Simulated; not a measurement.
# CH₅BO₂S: inputs that go wrong

Aim: try 3 inputs for CH₅BO₂S as typed, read how each ends, and find what has to change.

The runs use an electronic-structure code, Gaussian basis; the settings change from run to run.

## Step 1: The geometry

An earlier PBE0-D4/def2-TZVP relaxation fixed the geometry.

SMILES `CSB(O)O`, 10 atoms, charge 0, spin multiplicity 1.

Atoms are counted from 1 here; the program's logs count them from 0.

Bond lengths: C1–S2 1.807 Å, C1–H6 1.091 Å, C1–H7 1.089 Å, C1–H8 1.091 Å, S2–B3 1.831 Å, B3–O4 1.359 Å, B3–O5 1.359 Å, O4–H9 0.958 Å, O5–H10 0.958 Å. Angles: S2–C1–H6 111.3°, S2–C1–H7 107.1°, S2–C1–H8 111.3°, H6–C1–H7 108.1°, H6–C1–H8 110.6°, H7–C1–H8 108.1°, C1–S2–B3 102.8°, S2–B3–O4 119.3°, S2–B3–O5 124.2°, O4–B3–O5 116.5°, B3–O4–H9 114.2°, B3–O5–H10 114.3°.

Coordinates:

```csv
atom,x (Å),y (Å),z (Å)
C1,-1.01861,0.29689,1.21028
S2,0.34919,-0.81937,0.82492
B3,0.82765,-0.30405,-0.86572
O4,1.85165,-0.94278,-1.49154
O5,0.22090,0.69441,-1.55947
H6,-1.85328,0.15439,0.52232
H7,-1.36045,0.04909,2.21427
H8,-0.69349,1.33832,1.20947
H9,2.25507,-1.64008,-0.97224
H10,-0.49563,1.12199,-1.08939
```

## Step 2: Attempt 1

File in.yaml:

```yaml
crystal:
  periodic: [false, false, false]
  atoms:
    - {symbol: C, position_ang: [-1.924893, 0.561048, 2.287100]}
    - {symbol: S, position_ang: [0.659873, -1.548377, 1.558876]}
    - {symbol: B, position_ang: [1.564029, -0.574575, -1.635975]}
    - {symbol: O, position_ang: [3.499108, -1.781601, -2.818610]}
    - {symbol: O, position_ang: [0.417439, 1.312236, -2.946972]}
    - {symbol: H, position_ang: [-3.502192, 0.291751, 0.987044]}
    - {symbol: H, position_ang: [-2.570886, 0.092775, 4.184369]}
    - {symbol: H, position_ang: [-1.310497, 2.529053, 2.285570]}
    - {symbol: H, position_ang: [4.261471, -3.099309, -1.837273]}
    - {symbol: H, position_ang: [-0.936603, 2.120245, -2.058652]}
basis:
  gaussian: {orbitals: 6-31G}
hamiltonian: {xc: {name: CAM-B3LYP}}
accuracy: high
output: {forces: true}
```

On the command line:

```bash
dft run in.yaml --threads 4 --pin off --events-out ev --progress --plain --max-ram 10444MiB
```

Log, shortened:

```text
Functional definition: CAM-B3LYP
  name "CAM-B3LYP"
  cite "Yanai, Tew & Handy, Chem. Phys. Lett. 393, 51 (2004) doi:10.1016/j.cplett.2004.06.011"
  cite "Iikura, Tsuneda, Yanai & Hirao, J. Chem. Phys. 115, 3540 (2001) doi:10.1063/1.1383587"
  cite "Becke, Phys. Rev. A 38, 3098 (1988) doi:10.1103/PhysRevA.38.3098"
  cite "Lee, Yang & Parr, Phys. Rev. B 37, 785 (1988) doi:10.1103/PhysRevB.37.785"
  cite "Vosko, Wilk & Nusair, Can. J. Phys. 58, 1200 (1980) doi:10.1139/p80-159"
[...]
  # Exact exchange under (alpha + beta erf(omega r))/r, Becke's under what is left of 1/r.
[...]
1286 factors; integrals over basis functions are off by at most 8.8e-9 eV
537 factors; integrals over basis functions are off by at most 4.1e-9 eV
[...]
mean field -16683.66765991 eV, -613.1134779057 hartree, gradient 3.2e-8 eV, S^2 0.000000; 6 other end points of the search recorded, 0 dependent functions left out
[...]
reference -16683.66768919 eV, -613.1134789814 hartree; 24, 24 occupied and 35, 35 virtual orbitals, 1286 factors
Total energy: -16683.66768919 eV, -613.1134789814 hartree
Atom 0 at    -1.924893     0.561048     2.287100 Å, force    -1.656087     1.184289     0.755130 eV/Å
Atom 1 at     0.659873    -1.548377     1.558876 Å, force    -0.785106     1.246588    -0.819567 eV/Å
Atom 2 at     1.564029    -0.574575    -1.635975 Å, force     0.340983     0.259116    -1.017827 eV/Å
Atom 3 at     3.499108    -1.781601    -2.818610 Å, force     0.099428    -1.996447     3.263490 eV/Å
Atom 4 at     0.417439     1.312236    -2.946972 Å, force    -2.133379     0.241168     3.169910 eV/Å
Atom 5 at    -3.502192     0.291751     0.987044 Å, force     2.609460     0.404977     2.060795 eV/Å
Atom 6 at    -2.570886     0.092775     4.184369 Å, force     1.112538     0.716130    -3.111899 eV/Å
Atom 7 at    -1.310497     2.529053     2.285570 Å, force    -0.937304    -3.215596    -0.040592 eV/Å
Atom 8 at     4.261471    -3.099309    -1.837273 Å, force    -2.079545     3.345848    -2.249742 eV/Å
Atom 9 at    -0.936603     2.120245    -2.058652 Å, force     3.429011    -2.186073    -2.009698 eV/Å
Dipole moment:    -0.672332     0.162153     0.852842 e Å
```

Wall time 2.6 s (4 threads of Intel Xeon Platinum 8488C, shared host); peak memory 0.42 GiB.

**Diagnosis.** The run converged, but a converged run isn't a right one. The coordinates are in bohr but typed as ångström. The shortest distance is 1.81 Å (O5–H10), against 0.96 Å in the relaxed molecule. Its energy is no property of the relaxed molecule. Cure: multiply the coordinates by 0.529177, or take them from the file in ångström.

## Step 3: Attempt 2

File in.yaml:

```yaml
crystal:
  periodic: [false, false, false]
  atoms:
    - {symbol: C, position_ang: [-1.139233, 0.224123, 0.970289]}
    - {symbol: S, position_ang: [0.485108, -0.820883, 0.961911]}
    - {symbol: B, position_ang: [0.770131, -0.464054, -0.905556]}
    - {symbol: O, position_ang: [2.001161, -1.000842, -1.357681]}
    - {symbol: O, position_ang: [0.409215, 0.826877, -1.660265]}
    - {symbol: H, position_ang: [-1.688163, 0.170034, 0.564877]}
    - {symbol: H, position_ang: [-1.471622, -0.036239, 2.288040]}
    - {symbol: H, position_ang: [-0.519642, 1.322880, 1.238544]}
    - {symbol: H, position_ang: [2.103067, -1.575765, -0.926134]}
    - {symbol: H, position_ang: [-0.529501, 0.956170, -1.077077]}
basis:
  gaussian: {orbitals: def2-TZVP}
magnetization: {spin_polarized: true, initial_magnetization: 0}
hamiltonian: {xc: {name: BHLYP}, dispersion: d3bj}
relax: {f_tol: 0.0001, max_steps: 2}
output: {forces: true}
```

Launched as before.

Log:

```text
Functional definition: BHLYP
  name "BHLYP"
  cite "Becke, J. Chem. Phys. 98, 1372 (1993) doi:10.1063/1.464304"
  cite "Becke, Phys. Rev. A 38, 3098 (1988) doi:10.1103/PhysRevA.38.3098"
  cite "Lee, Yang & Parr, Phys. Rev. B 37, 785 (1988) doi:10.1103/PhysRevB.37.785"
  parameter a = 0.5
  exchange = (1 - a)*b88_x + a*exact_x
  correlation = lyp_c
1298 factors; their error is unknown
mean field evaluation 1: about -16703.4699 eV, gradient 5.4e1 eV
mean field evaluation 2: about -16698.1328 eV, gradient 6.6e1 eV
mean field evaluation 4: about -16714.0787 eV, gradient 3.6e0 eV
mean field evaluation 8: about -16714.1280 eV, gradient 3.5e-2 eV
mean field evaluation 16: about -16714.2030 eV, gradient 8.4e-5 eV
mean field -16714.20297474 eV, -614.2356300280 hartree, gradient 2.8e-5 eV, S^2 0.000000; 0 other end points of the search recorded, 0 dependent functions left out
the calculation of the forces begins
reference -16714.20314632 eV, -614.2356363336 hartree; 24, 24 occupied and 167, 167 virtual orbitals, 1298 factors
relax step   1: F+E_penalty+E_count = -16714.49288214 eV  Δ(F+E_penalty+E_count) = +0.000e0 eV  max|allowed force component| = 4.534e1 eV/Å  Δτ_max = 0.0000 Å  (36 SCF iters, accepted)
these checks for a lower state are left out or cut short: starts, cluster_reference, orbital_swaps, neighbouring_geometries, increment
1298 factors; their error is unknown
mean field -16726.03239116 eV, -614.6703530630 hartree, gradient 2.2e-5 eV, S^2 0.000000; 0 other end points of the search recorded, 0 dependent functions left out
the calculation of the forces begins
reference -16726.03255852 eV, -614.6703592137 hartree; 24, 24 occupied and 167, 167 virtual orbitals, 1298 factors
relax step   2: F+E_penalty+E_count = -16726.31183058 eV  Δ(F+E_penalty+E_count) = -1.182e1 eV  max|allowed force component| = 5.904e0 eV/Å  Δτ_max = 0.1967 Å  (39 SCF iters, accepted)
Error: geometry relaxation did not converge after 2 steps: max|allowed force component| = 5.90e0 eV/Å (threshold 1.0e-4). Raise `relax.max_steps` over both its present limit and 2, loosen `relax.f_tol`, or start from a geometry closer to equilibrium. Where this run's directory can be resumed (`checkpoint.write`), a resume goes on for up to `relax.max_steps` more
```

Run time: 7 s. Hardware: 4 threads of Intel Xeon Platinum 8488C, shared host; peak memory 0.59 GiB.

What is wrong: It stopped unconverged. The relaxation is allowed too few steps for its threshold. The start was also shaken off the relaxed geometry, so there is far to go. Its coordinates are also moved off the relaxed structure. To mend it, raise relax.max_steps.

## Step 4: Attempt 3

File in.yaml:

```yaml
crystal:
  periodic: [false, false, false]
  atoms:
    - {symbol: C, position_ang: [0.399190, -0.519366, 1.124921]}
    - {symbol: S, position_ang: [0.349190, -0.819366, 0.824921]}
    - {symbol: B, position_ang: [0.827648, -0.304052, -0.865720]}
    - {symbol: O, position_ang: [1.851648, -0.942782, -1.491544]}
    - {symbol: O, position_ang: [0.220899, 0.694405, -1.559470]}
    - {symbol: H, position_ang: [-1.853280, 0.154388, 0.522321]}
    - {symbol: H, position_ang: [-1.360454, 0.049094, 2.214272]}
    - {symbol: H, position_ang: [-0.693485, 1.338317, 1.209471]}
    - {symbol: H, position_ang: [2.255072, -1.640083, -0.972243]}
    - {symbol: H, position_ang: [-0.495629, 1.121985, -1.089391]}
basis:
  gaussian: {orbitals: pcseg-2}
magnetization: {spin_polarized: true, initial_magnetization: 0}
hamiltonian: {xc: {name: B3LYP5}}
output: {forces: true}
```

Same command.

Log, shortened:

```text
Functional definition: B3LYP5
  name "B3LYP5"
  cite "Stephens, Devlin, Chabalowski & Frisch, J. Phys. Chem. 98, 11623 (1994) doi:10.1021/j100096a001"
  cite "Becke, Phys. Rev. A 38, 3098 (1988) doi:10.1103/PhysRevA.38.3098"
  cite "Lee, Yang & Parr, Phys. Rev. B 37, 785 (1988) doi:10.1103/PhysRevB.37.785"
  cite "Vosko, Wilk & Nusair, Can. J. Phys. 58, 1200 (1980) doi:10.1139/p80-159"
[...]
1173 factors; their error is unknown
[...]
mean field -16276.04754605 eV, -598.1337150159 hartree, gradient 2.0e-5 eV, S^2 0.974590; 8 other end points of the search recorded, 0 dependent functions left out
[...]
reference -16276.04782546 eV, -598.1337252844 hartree; 24, 24 occupied and 200, 200 virtual orbitals, 1173 factors
Total energy: -16276.04782546 eV, -598.1337252844 hartree
Atom 0 at     0.399190    -0.519366     1.124921 Å, force   322.616172  1931.975436  1939.217916 eV/Å
Atom 1 at     0.349190    -0.819366     0.824921 Å, force  -323.260712 -1931.646614 -1936.363219 eV/Å
Atom 2 at     0.827648    -0.304052    -0.865720 Å, force    -0.216983    -0.074898    -3.046462 eV/Å
Atom 3 at     1.851648    -0.942782    -1.491544 Å, force     0.332881    -0.024389    -0.111771 eV/Å
Atom 4 at     0.220899     0.694405    -1.559470 Å, force     0.528642    -0.029145    -0.106143 eV/Å
Atom 5 at    -1.853280     0.154388     0.522321 Å, force     1.274954    -0.247612    -0.047488 eV/Å
Atom 6 at    -1.360454     0.049094     2.214272 Å, force    -0.171250     0.614599     0.108471 eV/Å
Atom 7 at    -0.693485     1.338317     1.209471 Å, force    -0.826893    -0.347905     0.273724 eV/Å
Atom 8 at     2.255072    -1.640083    -0.972243 Å, force     0.043521    -0.177997    -0.074886 eV/Å
Atom 9 at    -0.495629     1.121985    -1.089391 Å, force    -0.320333    -0.041475     0.149858 eV/Å
Dipole moment:     0.675890    -0.273156     0.534774 e Å
```

It took 18 s on 4 threads of Intel Xeon Platinum 8488C, shared host; peak memory 0.94 GiB.

Diagnosis: It ended without an error, which proves nothing about the input. One atom was put on top of another. The shortest distance is 0.43 Å (C1–S2), against 0.96 Å in the relaxed molecule. Its energy is no property of the relaxed molecule. Fix: restore the atom's position.

## Step 5: How the tries ended

```csv
attempt,level,ended,cause,time
1,CAM-B3LYP/6-31G,converged,the coordinates are in bohr but typed as ångström,2.6 s
2,BHLYP/def2-TZVP,not converged,the relaxation is allowed too few steps for its threshold,7 s
3,B3LYP5/pcseg-2,converged,one atom was put on top of another,18 s
```

In words: 2 converged, 1 not converged. The dangerous case is the input that converges on a wrong geometry, charge, spin, basis or grid: often only a look at the input shows it.
